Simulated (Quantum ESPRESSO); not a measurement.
# Th2Au: Wannier functions under several settings

```
CELL_PARAMETERS angstrom
-3.73100 3.73100 2.99450
3.73100 -3.73100 2.99450
3.73100 3.73100 -2.99450
ATOMIC_POSITIONS crystal
Th 0.34120 0.15880 0.50000
Th 0.84120 0.34120 0.18240
Th 0.65880 0.84120 0.50000
Th 0.15880 0.65880 0.81760
Au 0.25000 0.25000 0.00000
Au 0.75000 0.75000 0.00000
```

All runs used Quantum ESPRESSO 7.5; potentials unnamed-code NC SR PBE actinides with PseudoDojo; k mesh 4 × 4 × 4; given cell; no spin polarisation; cutoff 1034 eV; occupations fermi-dirac, width 0.05 eV.

```tsv
level	start	Wannier mesh	spread a function (Å²)
PBE	atomic projections with disentanglement	2 × 2 × 2	?
PBE	atomic projections with disentanglement, not minimised	2 × 2 × 2	1.47
PBE	SCDM with an erfc weight	2 × 2 × 2	1.44
```

**Question.** What stands in the row left open?

**Answer.** Spread a function 1.06 Å².

Caveats: the Wannier minimisation didn't converge (some runs).

For the row left open. Caveat: the k mesh is coarse; the Wannier minimisation didn't converge.

Time and hardware: 3 timed runs behind this (inputs of 6 atoms) took 9.7 to 23 min of wall time each, on 4 MPI ranks of Intel Xeon Platinum 8175M (Skylake/Cascade Lake). The hosts were shared with other jobs.
